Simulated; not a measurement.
# Bi (A7 type): from the first guess to the electronic structure

Aim: bring Bi (A7 type) to zero pressure, then compute its bands, density of states and charges. Whether the element takes this structure at low temperature is a separate question.

Computed with an electronic-structure code (DFT LDA, scalar-relativistic, plane waves, PAW, unless a step's input says otherwise).

**1. The starting structure**

Symmetry: R-3m, No. 166, trigonal system. Conventional cell: a = 4.450 Å, b = 4.450 Å, c = 12.379 Å, α = 90.00°, β = 90.00°, γ = 120.00°. Bi (site symmetry 3m) has 3 Bi at 2.98 Å as nearest neighbours.

As a file:

```cif
data_structure
_symmetry_space_group_name_H-M 'R-3m:H'
_symmetry_Int_Tables_number 166
_cell_length_a 4.4503
_cell_length_b 4.4503
_cell_length_c 12.3788
_cell_angle_alpha 90.000
_cell_angle_beta 90.000
_cell_angle_gamma 120.000
_cell_volume 212.32
loop_
_atom_site_label
_atom_site_type_symbol
_atom_site_symmetry_multiplicity
_atom_site_Wyckoff_symbol
_atom_site_fract_x
_atom_site_fract_y
_atom_site_fract_z
_atom_site_occupancy
Bi1 Bi 6 c 0.00000 0.00000 0.22754 1
```

**2. Full relaxation**

Input file input.yaml:

```yaml
crystal:
  lattice:
    - [2.2251432831, 1.2846870735, 4.1262563025]
    - [-2.2251432831, 1.2846870735, 4.1262563025]
    - [0.0, -2.5693741469, 4.1262563025]
  atoms:
    - { symbol: Bi, position: [0.22754, 0.22754, 0.22754] }
    - { symbol: Bi, position: [0.77246, 0.77246, 0.77246] }
basis:
  ecutwfc: 420
  ecutrho_ratio: 4
kpoints:
  mp_grid: { grid: [12, 12, 12] }
hamiltonian:
  xc: lda
scf:
  occupations: { method: gaussian, width: 0.05 }
output:
  forces: true
  stress: true
  eigenvalues: true
relax:
  f_tol: 0.01
  max_steps: 60
  cell: { stress_tol: 0.15 }
```

Further steps of the session: Bands and density of states at the final cell.

Q: Predict the outcome of this session. Wanted: space group; conventional cell; volume; pressure; gap; states at the Fermi level.

The runs gave:

| quantity | value |
| --- | --- |
| space group | R-3m (No. 166) |
| conventional cell | a = 4.491 Å, b = 4.491 Å, c = 11.498 Å, α = 90.00°, β = 90.00°, γ = 120.00° |
| volume | 33.476 Å³/atom |
| pressure | 0.04 GPa |
| gap | none (metal) |
| states at the Fermi level | about 0.56 (mean within 0.5 eV; 0.021 at the level itself) per eV per cell |

In words: Over the one relaxation shown the cell moved from 35.39 to 33.48 Å³/atom, a change of -5.4 %, where the pressure is zero within 0.04 GPa. There is no gap at this level of theory; the largest share of the states at the Fermi level is Bi 6p (90 % of the projected weight). A measured lattice constant a of Bi is 4.546 Å (300 K; quoted in “Structural properties of Bi thin film grown on Si (111) by quasi-van der Waals epitaxy”, 2022, pmc:8854617); the calculated 4.491 Å misses it by -1.2 %. The calculation is for 0 K without zero-point motion. A measured lattice constant c of Bi is 11.862 Å (quoted in “Strain and atomic stacking of bismuth thin film in its quasi-van der Waals epitaxy on (111) Si substrate”, 2023, pmc:10643447); the calculated 11.498 Å misses it by -3.1 %. Spin–orbit coupling is left out, though the cell holds Bi; in elements this heavy it can shift levels and gaps by tenths of an eV.

**Sources of the measured values.**

The bulk lattice constants in the hexagonal setting are a = 4.546 ± 0.0005 Å and c = 11.862 ± 0.001 Å, from earlier X-ray diffraction on a single crystal at room temperature, quoted in [7]. Thermal expansion makes them larger than those of a static lattice, by roughly 0.3% in a and 0.5% in c. The two atoms of the primitive cell lie 5.54 Å apart along the trigonal axis at room temperature, a literature value quoted in [1]; this is not the shortest Bi–Bi distance.

An 80 nm epitaxial film on Si(111) gave a mean a of 4.545 Å (standard deviation 0.0096 Å) and a mean c of 11.870 Å (0.0015 Å) [7]. Another film on Si(111) gave c = 11.86 ± 0.01 Å [6]. Scanning tunnelling microscopy on a Bi(111) film shows bilayer steps of 4.0 Å [9], in keeping with c/3.

Shubnikov–de Haas oscillations of an undoped single crystal at 2 K have a frequency of 6.352 T for the T-point hole pocket, with the field along the trigonal axis [2]. The hole Fermi energy derived from them is 11.5 meV, and the hole concentration 2.93 × 10¹⁷ cm⁻³ [2]. The overlap between the L-point electron band and the T-point hole band is about 37 meV at 4.2 K, as quoted in [2].

Raman spectra of a bulk crystal show the Eg mode at 70 cm⁻¹ and the A1g mode at 97 cm⁻¹ [4]. Coherent phonons in a 16 nm polycrystalline film at room temperature give 2.93 THz for A1g [10], or about 98 cm⁻¹. At room temperature anharmonicity lowers this mode by a few cm⁻¹ from its harmonic frequency. Earlier powder values are 69.0 and 94.5 cm⁻¹, quoted in [5], and a 40 nm evaporated film gave 69 and 94 cm⁻¹ [3]; both A1g values are somewhat low against the usual 97–98 cm⁻¹.

The extreme-ultraviolet reflectivity of a (0001) crystal peaks 0.6 eV above the Fermi level, which is placed at a photon energy of 24 eV; a calculation ties this peak to the energy where the empty states are densest [1]. The next large peak lies 3.10 ± 0.01 eV higher and is assigned to the deeper 5d level [1]. Tabulated levels quoted there, relative to the Fermi level, are −24.4 ± 0.6 eV (5d5/2) and −26.5 ± 0.5 eV (5d3/2) [1]; their difference of 2.1 eV is too uncertain to test the splitting, which is usually put near 3 eV.

In photoemission, a 12-bilayer Bi(111) film on InAs(111)A has a surface resonance 2 eV below the Fermi level at normal emission [11].

The remaining values are doubtful guides to the bulk. Evaporated films of 5–20 nm have modes at 73 and 98 cm⁻¹, a rise ascribed to phonon confinement in small grains [3]. Strained films on Si(111) give 72.7–75.8 cm⁻¹ for Eg and 98.7–101.0 cm⁻¹ for A1g, taken as a sign of departure from the rhombohedral structure [5], though higher frequencies alone do not prove a change of symmetry. A 4 nm Bi(110) film on sapphire has a slightly compressed mean layer spacing of 3.24 Å [8].

Sources

[1] "Coherent energy exchange between carriers and phonons in Peierls-distorted bismuth unveiled by broadband XUV pulses" (2021, arXiv:2103.03137)
[2] "P-type doping of elemental bismuth with indium, gallium and tin: a novel doping mechanism in solids" (2014, arXiv:1409.4358)
[3] "Raman Signal Reveals the Rhombohedral Crystallographic Structure in Ultra-thin Layers of Bismuth Thermally Evaporated on Amorphous Substrate" (2021, arXiv:2103.09400)
[4] "Method of Mechanical Exfoliation of Bismuth with Micro-Trench Structures" (2023, arXiv:2311.01321)
[5] "The Crystalline Structure of Thin Bismuth Layers Grown on Silicon (111) Substrates" (2022, doi:10.3390/ma15144847)
[6] "Phase-Selective Epitaxy of Trigonal and Orthorhombic Bismuth Thin Films on Si (111)" (2023, doi:10.3390/nano13142143)
[7] "Structural properties of Bi thin film grown on Si (111) by quasi-van der Waals epitaxy" (2022, doi:10.1038/s41598-022-06472-5)
[8] "Controlling the growth of Bi(110) and Bi(111) films on an insulating substrate" (2016, arXiv:1611.04556)
[9] "Surface Landau levels and spin states in bismuth (111) ultrathin films" (2016, doi:10.1038/ncomms10814)
[10] "Ultrafast scattering dynamics of coherent phonons in Bi$_{1-x}$Sb$_{x}$ in the Weyl semimetal phase" (2021, arXiv:2102.02397)
[11] "Bi monocrystal formation on InAs(111)A and B substrates" (2018, arXiv:1807.00306)

From “Structural properties of Bi thin film grown on Si (111) by quasi-van der Waals epitaxy”, 2022, pmc:8854617, for a bulk crystal of Bi at 300 K: lattice constant a 4.546 ± 0.0005 Å.

“Strain and atomic stacking of bismuth thin film in its quasi-van der Waals epitaxy on (111) Si substrate”, 2023, pmc:10643447 quotes, for a bulk crystal of Bi: lattice constant c 11.862 ± 0.001 Å.

Wall time of the runs with 2 atoms in the input: LDA single point, 17 s; LDA cell relaxation, 30 s. They ran on 4 threads (processor not recorded). This isn't a like-for-like benchmark. The program was a development build.
